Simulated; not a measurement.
# NaCl: one candidate of a structure search, part 3 of 3

Aim: relax a trial structure of NaCl and see where it ends, then test the end with a random kick.

DFT PBE, scalar-relativistic, plane waves, PAW. The steps go on from the part before.

### 6 Relaxation repeated from the relaxed cell

The input, input.yaml:

```yaml
crystal:
  lattice:
    - [4.7789754129, 0.0, 0.0]
    - [-2.3894877065, 4.1387141117, 0.0]
    - [0.0, 0.0, 5.6570269393]
  atoms:
    - { symbol: Na, position: [0.6666666667, 0.3333333333, -2.64867e-05] }
    - { symbol: Na, position: [0.3333333333, 0.6666666667, 0.4999735133] }
    - { symbol: Cl, position: [0.6666666667, 0.3333333333, 0.5000264867] }
    - { symbol: Cl, position: [0.3333333333, 0.6666666667, 1.0000264867] }
basis:
  ecutwfc: 420
kpoints:
  mp_grid: { grid: [6, 6, 4] }
hamiltonian:
  xc: pbe
scf:
  occupations: { method: gaussian, width: 0.02 }
output:
  forces: true
  stress: true
  eigenvalues: true
relax:
  adjacent_minimum: "off"
  f_tol: 0.01
  max_steps: 80
  cell: { stress_tol: 0.05 }
```

The run is started by

```console
dft run input.yaml --threads 1 --pin off --max-ram 2560MiB --backend cpu --events-out ev --progress --plain --runs-dir out
```

Log (excerpt; [...] marks lines left out):

```text
Warning: RAYON_NUM_THREADS=1 ignored (pool sized by the plan → 1); use --threads N
[...]
Pseudopotentials: kind: paw
Pseudopotential: Na, paw, valence charge 9, recommended cutoff 420 eV (normal), Na.paw
Pseudopotential: Cl, paw, valence charge 7, recommended cutoff 420 eV (normal), Cl.paw
Functional definition: PBE
[...]
Crystal: 4 atoms, lattice volume = 111.889 Å³
[...]
  cell:  # Å, volume = 111.8893 Å³
    - [4.778975412938898, 2.8867470688196963e-11, 0.0]
    - [-2.389487706494449, 4.13871411165188, 0.0]
    - [0.0, 0.0, 5.6570269393]
  atoms:
    - { symbol: Na, position: [0.6666666666666666, 0.3333333333333333, -2.6486699999999995e-5] }
    - { symbol: Na, position: [0.3333333333333333, 0.6666666666666666, 0.49997351329999995] }
    - { symbol: Cl, position: [0.6666666666666666, 0.3333333333333333, 0.5000264867] }
    - { symbol: Cl, position: [0.3333333333333333, 0.6666666666666666, 1.0000264867] }
```

Run time: 9.3 s. Hardware: 1 thread of Arm Neoverse V1, shared host; peak memory 0.32 GiB.

Relaxation path:

```csv
step,energy from step 1 (eV/cell),largest force component (eV/Å),pressure (GPa),volume (Å³)
1,0.0000,0.0004,0.02,111.89
2,0.0000,0.0004,0.02,111.89
```

Step 1 is the start. Step 2 repeats the geometry before it on a plane-wave basis chosen anew for that cell, so its energy need not be comparable with the rows above.

|  | before | after | change |
| --- | --- | --- | --- |
| a (Å) | 4.779 | 4.779 | 0.0 % |
| b (Å) | 4.779 | 4.779 | 0.0 % |
| c (Å) | 5.657 | 5.657 | 0.0 % |
| volume (Å³/atom) | 27.97 | 27.97 | 0.0 % |
| shortest distance (Å) | 2.759 | 2.759 | 0.0 % |
| space group (0.01 Å) | P6_3/mmc | P6_3/mmc | same |

### 7 Kick test: the unmoved cell on a coarse mesh

The input, input.yaml:

```yaml
crystal:
  lattice:
    - [-2.3894877065, 4.1387141117, 0.0]
    - [0.0, 0.0, 5.6570269393]
    - [7.1684631194, 4.1387141117, 0.0]
  atoms:
    - { symbol: Na, position: [1.0, 0.9999735133, 0.3333333333] }
    - { symbol: Na, position: [0.5, 0.9999735133, 0.8333333333] }
    - { symbol: Na, position: [0.5, 0.4999735133, 0.1666666667] }
    - { symbol: Na, position: [1.0, 0.4999735133, 0.6666666667] }
    - { symbol: Cl, position: [1.0, 0.5000264867, 0.3333333333] }
    - { symbol: Cl, position: [0.5, 0.5000264867, 0.8333333333] }
    - { symbol: Cl, position: [0.5, 2.64867e-05, 0.1666666667] }
    - { symbol: Cl, position: [1.0, 2.64867e-05, 0.6666666667] }
basis:
  ecutwfc: 420
kpoints:
  mp_grid: { grid: [4, 4, 2] }
hamiltonian:
  xc: pbe
scf:
  occupations: { method: gaussian, width: 0.1 }
  lower_state_search: "off"
output:
  forces: true
  stress: true
  eigenvalues: true
```

The run is started by

```console
dft run input.yaml --threads 1 --pin off --max-ram 2560MiB --backend cpu --events-out ev --progress --plain --runs-dir out
```

Log (excerpt; [...] marks lines left out):

```text
Warning: RAYON_NUM_THREADS=1 ignored (pool sized by the plan → 1); use --threads N
[...]
[... 4 set-up lines as earlier in the session ...]
[...]
Crystal: 8 atoms, lattice volume = 223.779 Å³
[...]
  atom   5  Cl    -0.00000238    -0.00000137    -0.00036673
  atom   6  Cl    -0.00000238    -0.00000137    -0.00036673
  atom   7  Cl     0.00000238     0.00000137    -0.00036673
  atom   8  Cl     0.00000238     0.00000137    -0.00036673
[...]
--- Stress (GPa, compression-positive) ---
        0.024697      -0.000066       0.000000
       -0.000066       0.024773       0.000000
       -0.000000       0.000000       0.006588
  P = ⅓ Tr σ = 0.0187 GPa (0.187 kbar)
--- Band table (eV; the first three rows and the last of 18) ---
[...]
```

Wall time 9.2 s (1 thread of Arm Neoverse V1, shared host); peak memory 0.4 GiB.

The cell holds 8 atoms, 2 times the relaxed one.

### 8 Kicked and relaxed without symmetry

Atoms are moved at random (σ = 0.1 Å a coordinate) and the cell is strained at random (σ = 1.5 % a component).

The input, input.yaml:

```yaml
crystal:
  lattice:
    - [-2.3781227889, 4.1177556851, 0.0487060389]
    - [0.0014161835, 0.0673917839, 5.548627942]
    - [7.2308029713, 4.17343223, 0.0510987821]
  atoms:
    - { symbol: Na, position: [0.9949136166, 0.9885519997, 0.3433945189] }
    - { symbol: Na, position: [0.4868579574, 0.9658543313, 0.843053072] }
    - { symbol: Na, position: [0.5291932156, 0.513583115, 0.1689900222] }
    - { symbol: Na, position: [0.9987384615, 0.5077595428, 0.6915324924] }
    - { symbol: Cl, position: [0.9972850606, 0.5054791758, 0.3106470729] }
    - { symbol: Cl, position: [0.4794868144, 0.5269104636, 0.8343233208] }
    - { symbol: Cl, position: [0.5263316788, 0.0100236834, 0.1534823861] }
    - { symbol: Cl, position: [0.987193195, -0.0181623116, 0.6545771147] }
basis:
  ecutwfc: 420
kpoints:
  mp_grid: { grid: [4, 4, 2] }
hamiltonian:
  xc: pbe
scf:
  occupations: { method: gaussian, width: 0.1 }
  lower_state_search: "off"
output:
  forces: true
  stress: true
  eigenvalues: true
relax:
  adjacent_minimum: "off"
  f_tol: 0.025
  max_steps: 60
  cell: { stress_tol: 0.25 }
```

The run is started by

```console
dft run input.yaml --threads 1 --pin off --max-ram 2560MiB --backend cpu --events-out ev --progress --plain --runs-dir out
```

Log:

```text
Warning: RAYON_NUM_THREADS=1 ignored (pool sized by the plan → 1); use --threads N
[... 9 set-up lines as earlier in the session ...]
Crystal: 8 atoms, lattice volume = 220.246 Å³
Basis set: ecut = 420 eV, 4297 PW (Γ), exchange–correlation on 64×80×120 points (8 copies of the dense FFT grid, shifted against one another)
Bands: 40, of which v1, the nominal top of the filled ones, is band 32 counted from 1 (31 counted from 0)
Symmetry: 1 space group operations
Space group: P1 (ITA 1), of the structure as read, at distance tolerance 6.0e-5 Å
k-points: 20 of 32 (time reversal used)
[... 8 set-up lines as earlier in the session ...]
SCF iter   1: F=—  HF=-10277.587861 eV  |F-HF|=—  |Δ(HF+E_count)|=         —  Δρ=4.79e-4  dr2=1.12e-3  ethr=1.77e-3  ⟨swp⟩=8.7  Hψ=3414  notcnv=0
preconditioner: auto → Resta (q_TF=auto, 2.220 Å⁻¹)  ε∞=2.0  [insulator: Δε(μ)=4.692 eV  Ē_g=19.156 eV  σ=0.100 eV  W_gap=1.00  n_scr=36 (ndim 8)  ℏωp=18.7 eV  f_vac=0.224  D(μ)=0.00/eV (n_scr^D=0)  ε∞_Penn≈2.0]
SCF iter   2: F=—  HF=-10277.586372 eV  |F-HF|=—  |Δ(HF+E_count)|=   1.49e-3  Δρ=2.19e-4  dr2=2.48e-4  ethr=1.75e-6  ⟨swp⟩=2.9  Hψ=1631  notcnv=0
SCF iter   3: F=—  HF=-10277.586391 eV  |F-HF|=—  |Δ(HF+E_count)|=   1.93e-5  Δρ=9.71e-5  dr2=4.33e-5  ethr=3.88e-7  ⟨swp⟩=2.0  Hψ=967  notcnv=0
SCF iter   4: F=—  HF=-10277.586544 eV  |F-HF|=—  |Δ(HF+E_count)|=   1.53e-4  Δρ=2.53e-5  dr2=2.01e-6  ethr=6.76e-8  ⟨swp⟩=2.0  Hψ=1287  notcnv=0
SCF iter   5: F=—  HF=-10277.586546 eV  |F-HF|=—  |Δ(HF+E_count)|=   2.09e-6  Δρ=8.78e-6  dr2=1.93e-7  ethr=3.13e-9  ⟨swp⟩=2.0  Hψ=967  notcnv=0
SCF iter   6: F=-10277.586547 eV  HF=-10277.586547 eV  |F-HF|=3.69e-9  |Δ(HF+E_count)|=   3.15e-7  Δρ=2.81e-6  dr2=1.43e-8  ethr=1.56e-10  ⟨swp⟩=9.8  Hψ=3369  notcnv=0
SCF 1 converged in 6 iterations: F = -10277.586547 eV  dr2 = 1.43e-8
relax step   1: F+E_penalty+E_count = -10277.58654652 eV  Δ(F+E_penalty+E_count) = +0.000e0 eV  max|allowed force component| = 1.008e0 eV/Å  Δτ_max = 0.0000 Å  P = +1.335 GPa  Ω = 220.246 Å³  (6 SCF iters, dr2 threshold 1.00e-7 eV, accepted)
Crystal: 8 atoms, lattice volume = 217.860 Å³
Basis set: ecut = 420 eV, 4227 PW (Γ), exchange–correlation on 64×80×120 points (8 copies of the dense FFT grid, shifted against one another)
[... 2 set-up lines as earlier in the session ...]
iter 1 solved again at ethr=3.57e-4 eV; its pass at ethr=3.10e-3 eV (dr2=2.28e-1 eV) is discarded
SCF iter   1: F=—  HF=-10277.956966 eV  |F-HF|=—  |Δ(HF+E_count)|=         —  Δρ=1.27e-2  dr2=2.32e-1  ethr=3.57e-4  ⟨swp⟩=1.0  Hψ=3989  notcnv=0
preconditioner: auto → Resta (q_TF=auto, 2.224 Å⁻¹)  ε∞=2.5  [insulator: Δε(μ)=4.774 eV  Ē_g=11.794 eV  σ=0.100 eV  W_gap=1.00  n_scr=36 (ndim 8)  ℏωp=14.2 eV  f_vac=0.216  D(μ)=0.00/eV (n_scr^D=0)  ε∞_Penn≈2.5]
SCF iter   2: F=—  HF=-10277.882716 eV  |F-HF|=—  |Δ(HF+E_count)|=   7.43e-2  Δρ=6.25e-3  dr2=5.87e-2  ethr=3.57e-4  ⟨swp⟩=2.0  Hψ=1511  notcnv=0
SCF iter   3: F=—  HF=-10277.860037 eV  |F-HF|=—  |Δ(HF+E_count)|=   2.27e-2  Δρ=5.94e-4  dr2=7.17e-4  ethr=9.18e-5  ⟨swp⟩=2.0  Hψ=1424  notcnv=0
SCF iter   4: F=—  HF=-10277.859646 eV  |F-HF|=—  |Δ(HF+E_count)|=   3.92e-4  Δρ=1.99e-4  dr2=6.36e-5  ethr=1.12e-6  ⟨swp⟩=2.0  Hψ=1303  notcnv=0
SCF iter   5: F=—  HF=-10277.859702 eV  |F-HF|=—  |Δ(HF+E_count)|=   5.61e-5  Δρ=4.23e-5  dr2=4.61e-6  ethr=9.94e-8  ⟨swp⟩=2.0  Hψ=1358  notcnv=0
SCF iter   6: F=-10277.859705 eV  HF=-10277.859704 eV  |F-HF|=5.48e-7  |Δ(HF+E_count)|=   2.40e-6  Δρ=9.99e-6  dr2=2.33e-7  ethr=1.25e-9  ⟨swp⟩=7.9  Hψ=3601  notcnv=0
SCF 2 converged in 6 iterations: F = -10277.859705 eV  dr2 = 2.33e-7
relax step   2: F+E_penalty+E_count = -10277.85970467 eV  Δ(F+E_penalty+E_count) = -2.732e-1 eV  max|allowed force component| = 5.321e-1 eV/Å  Δτ_max = 0.1961 Å  P = +0.823 GPa  Ω = 217.860 Å³  energy of the carried Pulay correction = +4.747e-5 eV  (6 SCF iters, dr2 threshold 8.00e-7 eV, accepted)
Crystal: 8 atoms, lattice volume = 224.580 Å³
Basis set: ecut = 420 eV, 4403 PW (Γ), exchange–correlation on 64×80×120 points (8 copies of the dense FFT grid, shifted against one another)
iter 1 solved again at ethr=5.11e-4 eV; its pass at ethr=3.10e-3 eV (dr2=3.27e-1 eV) is discarded
SCF iter   1: F=—  HF=-10278.111741 eV  |F-HF|=—  |Δ(HF+E_count)|=         —  Δρ=1.35e-2  dr2=3.27e-1  ethr=5.11e-4  ⟨swp⟩=1.0  Hψ=4442  notcnv=0
preconditioner: auto → Resta (q_TF=auto, 2.213 Å⁻¹)  ε∞=2.4  [insulator: Δε(μ)=4.726 eV  Ē_g=11.708 eV  σ=0.100 eV  W_gap=1.00  n_scr=38 (ndim 8)  ℏωp=14.0 eV  f_vac=0.227  D(μ)=0.00/eV (n_scr^D=0)  ε∞_Penn≈2.4]
SCF iter   2: F=—  HF=-10278.002526 eV  |F-HF|=—  |Δ(HF+E_count)|=   1.09e-1  Δρ=6.61e-3  dr2=7.27e-2  ethr=5.11e-4  ⟨swp⟩=2.4  Hψ=1384  notcnv=0
SCF iter   3: F=—  HF=-10277.972617 eV  |F-HF|=—  |Δ(HF+E_count)|=   2.99e-2  Δρ=6.74e-4  dr2=1.03e-3  ethr=1.14e-4  ⟨swp⟩=2.0  Hψ=1558  notcnv=0  defer=2
SCF iter   4: F=—  HF=-10277.972541 eV  |F-HF|=—  |Δ(HF+E_count)|=   7.66e-5  Δρ=1.84e-4  dr2=5.97e-5  ethr=1.60e-6  ⟨swp⟩=2.4  Hψ=1394  notcnv=0  defer=2
SCF iter   5: F=—  HF=-10277.971505 eV  |F-HF|=—  |Δ(HF+E_count)|=   1.04e-3  Δρ=5.51e-5  dr2=5.51e-6  ethr=9.32e-8  ⟨swp⟩=2.0  Hψ=1436  notcnv=0  defer=2
SCF iter   6: F=-10277.971508 eV  HF=-10277.971507 eV  |F-HF|=7.83e-7  |Δ(HF+E_count)|=   1.72e-6  Δρ=1.04e-5  dr2=3.44e-7  ethr=1.25e-9  ⟨swp⟩=8.2  Hψ=3609  notcnv=0
SCF 3 converged in 6 iterations: F = -10277.971508 eV  dr2 = 3.44e-7
relax step   3: F+E_penalty+E_count = -10277.97150786 eV  Δ(F+E_penalty+E_count) = -1.118e-1 eV  max|allowed force component| = 1.659e-2 eV/Å  Δτ_max = 0.1949 Å  P = -0.055 GPa  Ω = 224.580 Å³  energy of the carried Pulay correction = -8.489e-5 eV  (6 SCF iters, dr2 threshold 8.00e-7 eV, accepted)
[... 1 set-up line as earlier in the session ...]
iter 1 solved again at ethr=1.86e-7 eV; its pass at ethr=3.10e-3 eV (dr2=1.19e-4 eV) is discarded
SCF iter   1: F=—  HF=-10277.964579 eV  |F-HF|=—  |Δ(HF+E_count)|=         —  Δρ=2.28e-4  dr2=3.52e-6  ethr=1.86e-7  ⟨swp⟩=3.5  Hψ=5242  notcnv=0
preconditioner: auto → Resta (q_TF=auto, 2.213 Å⁻¹)  ε∞=1.9  [insulator: Δε(μ)=4.725 eV  Ē_g=19.130 eV  σ=0.100 eV  W_gap=1.00  n_scr=38 (ndim 8)  ℏωp=18.5 eV  f_vac=0.223  D(μ)=0.00/eV (n_scr^D=0)  ε∞_Penn≈1.9]
SCF iter   2: F=—  HF=-10277.968956 eV  |F-HF|=—  |Δ(HF+E_count)|=   4.38e-3  Δρ=1.14e-4  dr2=7.59e-7  ethr=5.49e-9  ⟨swp⟩=3.0  Hψ=1533  notcnv=0
SCF iter   3: F=—  HF=-10277.971478 eV  |F-HF|=—  |Δ(HF+E_count)|=   2.52e-3  Δρ=2.16e-5  dr2=5.79e-8  ethr=1.19e-9  ⟨swp⟩=2.2  Hψ=1366  notcnv=0
SCF iter   4: F=—  HF=-10277.971579 eV  |F-HF|=—  |Δ(HF+E_count)|=   1.01e-4  Δρ=1.80e-6  dr2=9.88e-9  ethr=9.04e-11  ⟨swp⟩=2.0  Hψ=1366  notcnv=0
SCF iter   5: F=-10277.971579 eV  HF=-10277.971579 eV  |F-HF|=3.63e-8  |Δ(HF+E_count)|=   2.31e-8  Δρ=7.74e-7  dr2=1.86e-9  ethr=3.13e-12  ⟨swp⟩=6.6  Hψ=3095  notcnv=0
SCF 4 converged in 5 iterations: F = -10277.971579 eV  dr2 = 1.86e-9
relax step   4: F+E_penalty+E_count = -10277.97157896 eV  Δ(F+E_penalty+E_count) = -7.110e-5 eV  max|allowed force component| = 1.659e-2 eV/Å  Δτ_max = 0.0000 Å  P = -0.055 GPa  Ω = 224.580 Å³  stress off target by 1.47e-1 GPa  SCF on the basis re-selected at this cell (its energy is not comparable with the rows above)  (5 SCF iters)
basis re-selected at this cell: Δ(F+E_penalty+E_count) = -7.110e-5 eV, ΔP = +0.000 GPa vs the last step (what re-selecting the basis moved, of the pressure what is left beyond the Pulay correction that the steps carried, after the strain that the cell walked since its last selection, with what the two solves' SCF thresholds leave and, on support functions, any second-order correction that the steps lacked; it is no measure of the basis error at this ecutwfc). This SCF's stress stands 1.47e-1 GPa from its target on what of the cell is left free (relax.cell.stress_tol is 2.50e-1 GPa) and its largest allowed force component is 1.66e-2 eV/Å (relax.f_tol is 2.50e-2 eV/Å): within both
SCF converged after 5 iterations
Free energy (F): -10277.971579 eV
Harris-Foulkes:  -10277.971579 eV  (|F-HF|=3.63e-8)
Internal energy: -10277.971579 eV  (E = F + TS)
E sigma→0 (E₀):  -10277.971579 eV
Fermi energy:    1.947896 eV
--- Per-component energies (eV) ---
  E_band       = -1037.440021
  E_kinetic    = 1130.712797
  E_local      = -6913.177052  (includes V_loc(G=0)·N_el)
  E_nonlocal   = 574.166169
  E_hartree    = 2505.136845
  E_xc         = -587.477801
  E_vxc        = -692.265162  (∫ρ·V_xc dr)
  E_paw        = -3690.155971  (= ΣΔE_a)
  E_vpaw       = -147.153162  (= ΣTr[D̂ρ^β])
  E_aug_tail   = 0.000252  (compensation charges beyond the density's cutoff)
  E_ewald      = -3297.176819
  E_smearing   = -0.000000  (= −TS)
  E_closure    = -0.000000  (closes the sum)
  Σ components = -10277.971579   (vs F -10277.971579, Δ=0.00e0)
--- Forces (eV/Å), atoms counted from 1 ---
  atom   1  Na    -0.01658877    -0.00605859     0.00130881
  atom   2  Na     0.00919313     0.00126916     0.01472512
  atom   3  Na     0.00755697    -0.00731814     0.00083513
  atom   4  Na    -0.01192450    -0.01162153     0.00055628
  atom   5  Cl     0.00522299     0.00486676     0.00217468
  atom   6  Cl    -0.00573553    -0.00151259    -0.01056917
  atom   7  Cl     0.00863044     0.01118514    -0.00741050
  atom   8  Cl     0.00364219     0.00918743    -0.00162270
  max |Σ_I F_I| component: 3.09e-6 eV/Å
--- Stress (GPa, compression-positive) ---
       -0.021602      -0.002611      -0.006605
       -0.002611       0.001908      -0.016423
       -0.006605      -0.016423      -0.144884
  P = ⅓ Tr σ = -0.0549 GPa (-0.549 kbar)
--- Band table (eV; the first three rows and the last of 20) ---
  k-point 0: bands = ["-49.4526", "-49.4478", "-49.4451", "-49.4402", "-21.3771", "-21.3761", "-21.3726", "-21.3721", "-21.3688", "-21.3673", "-21.3669", "-21.3623", "-21.3615", "-21.3599", "-21.3597", "-21.3503", "-12.8925", "-12.7403", "-12.6426", "-12.5791", "-1.8028", "-1.6414", "-1.3391", "-1.3311", "-1.1749", "-1.1539", "-1.1317", "-0.9032", "-0.7209", "-0.7165", "-0.6344", "-0.4175", "4.3133", "6.7945", "6.9674", "7.0948", "8.2543", "8.3501", "9.1959", "9.3156"]
  k-point 1: bands = ["-49.4526", "-49.4478", "-49.4451", "-49.4402", "-21.3766", "-21.3760", "-21.3718", "-21.3716", "-21.3689", "-21.3672", "-21.3672", "-21.3643", "-21.3626", "-21.3599", "-21.3579", "-21.3506", "-12.8384", "-12.8211", "-12.6060", "-12.5893", "-1.6351", "-1.6183", "-1.3932", "-1.3886", "-1.2582", "-1.2364", "-0.9914", "-0.9876", "-0.6770", "-0.6561", "-0.6082", "-0.5936", "5.2989", "5.3063", "7.6760", "7.6872", "8.1754", "8.1815", "9.0463", "9.0605"]
  k-point 2: bands = ["-49.4526", "-49.4478", "-49.4451", "-49.4402", "-21.3792", "-21.3761", "-21.3751", "-21.3694", "-21.3683", "-21.3679", "-21.3674", "-21.3638", "-21.3607", "-21.3603", "-21.3578", "-21.3521", "-12.8418", "-12.7179", "-12.6508", "-12.6175", "-1.8655", "-1.6903", "-1.5834", "-1.2477", "-1.0964", "-1.0739", "-0.9970", "-0.7860", "-0.7847", "-0.7488", "-0.7481", "-0.6318", "4.8690", "6.8432", "6.8631", "6.9733", "8.5917", "8.6219", "8.9789", "9.0612"]
  k-point 19: bands = ["-49.4526", "-49.4478", "-49.4451", "-49.4402", "-21.3829", "-21.3816", "-21.3783", "-21.3769", "-21.3690", "-21.3685", "-21.3669", "-21.3645", "-21.3612", "-21.3576", "-21.3546", "-21.3519", "-12.6859", "-12.6823", "-12.6672", "-12.6635", "-1.8988", "-1.8984", "-1.8820", "-1.8805", "-1.0322", "-1.0295", "-1.0206", "-1.0200", "-0.6750", "-0.6705", "-0.6577", "-0.6554", "6.8474", "6.8498", "6.8553", "6.8620", "9.1617", "9.1653", "9.1751", "9.1880"]
--- Relaxed structure (3 steps of the walk, 3 accepted, 1 SCFs on fresh bases) ---
  F+E_penalty+E_count = -10277.97157896 eV   max|allowed force component| = 1.659e-2 eV/Å   (the final SCF, on the basis selected at the relaxed cell)
  cell:  # Å, volume = 224.5800 Å³
    - [-2.3889317986338936, 4.115934047076961, 0.0029961062145864373]
    - [0.0019131855242256243, 0.004519655642621884, 5.678150170580195]
    - [7.207134592997886, 4.138901427628115, 0.006075074246020731]
  atoms:
    - { symbol: Na, position: [0.9993846272903019, 1.0000227319942598, 0.3342321674125922] }
    - { symbol: Na, position: [0.5002300804780481, 0.9985323518854431, 0.8329510530749783] }
    - { symbol: Na, position: [0.5011568782597523, 0.500299502651437, 0.1662674521836916] }
    - { symbol: Na, position: [1.0001851800927315, 0.4997940941035745, 0.6673664950791652] }
    - { symbol: Cl, position: [1.001498903600412, 0.5001099164150904, 0.334393963478457] }
    - { symbol: Cl, position: [0.5010450170852618, 0.500377360886048, 0.8344673388006301] }
    - { symbol: Cl, position: [0.49812092645048434, 0.0007700029579375364, 0.16486978354218204] }
    - { symbol: Cl, position: [0.9983783866430083, 9.403910620961594e-5, 0.6654517464283038] }
```

Wall time 51 s (1 thread of Arm Neoverse V1, shared host); peak memory 0.43 GiB.

Step by step:

| step | E - E(step 1) (eV/cell) | largest force component (eV/Å) | pressure (GPa) | volume (Å³) |
| --- | --- | --- | --- | --- |
| 1 | 0.0000 | 1.0075 | 1.33 | 220.25 |
| 2 | -0.2732 | 0.5321 | 0.82 | 217.86 |
| 3 | -0.3850 | 0.0166 | -0.05 | 224.58 |
| 4 | -0.3850 | 0.0166 | -0.05 | 224.58 |

Step 1 is the start. Step 4 repeats the geometry before it on a plane-wave basis chosen anew for that cell, so its energy need not be comparable with the rows above.

|  | before | after | change |
| --- | --- | --- | --- |
| a (Å) | 4.755 | 4.759 | +0.1 % |
| b (Å) | 5.549 | 5.678 | +2.3 % |
| c (Å) | 8.349 | 8.311 | -0.5 % |
| α (°) | 89.29 | 89.92 | +0.7 % |
| β (°) | 90.01 | 90.26 | +0.3 % |
| γ (°) | 88.82 | 89.93 | +1.3 % |
| volume (Å³/atom) | 27.53 | 28.07 | +2.0 % |
| shortest distance (Å) | 2.439 | 2.753 | +12.9 % |
| space group (0.01 Å) | P1 | P1 | same |

Against the unmoved cell on the same mesh the energy changed by +0.1 meV/atom and the volume by +0.4 %. At a tolerance of 0.1 Å, which suits this loose relaxation, its space group is P6_3/mmc.

### 9 What came out

What follows sums up all 3 parts. Changes of volume or cell count from the first structure of part 1.

| quantity | value |
| --- | --- |
| symmetry at the end (tolerance 0.02 Å) | space group P6_3/mmc (No. 194) |
| conventional cell | a = 4.779 Å, b = 4.779 Å, c = 5.657 Å, α = 90.00°, β = 90.00°, γ = 120.00° |
| volume | 27.97 Å³/atom |
| energy over the elements (uncorrected; H, N, O, F and Cl as molecules) | -1.82 eV/atom |
| gap on the mesh | 4.74 eV |

**Reading.** The symmetry goes from space group P6_3mc (No. 186) to space group P6_3/mmc (No. 194), and the volume per atom grows by 13.0 % from the first guess. A negative formation energy is needed for stability but isn't enough; other structures and compounds were not set against it here. The kicked cell came back to the same energy, so the end is stable against the distortions that fit this cell and this draw; modes that don't fit the cell aren't tested.
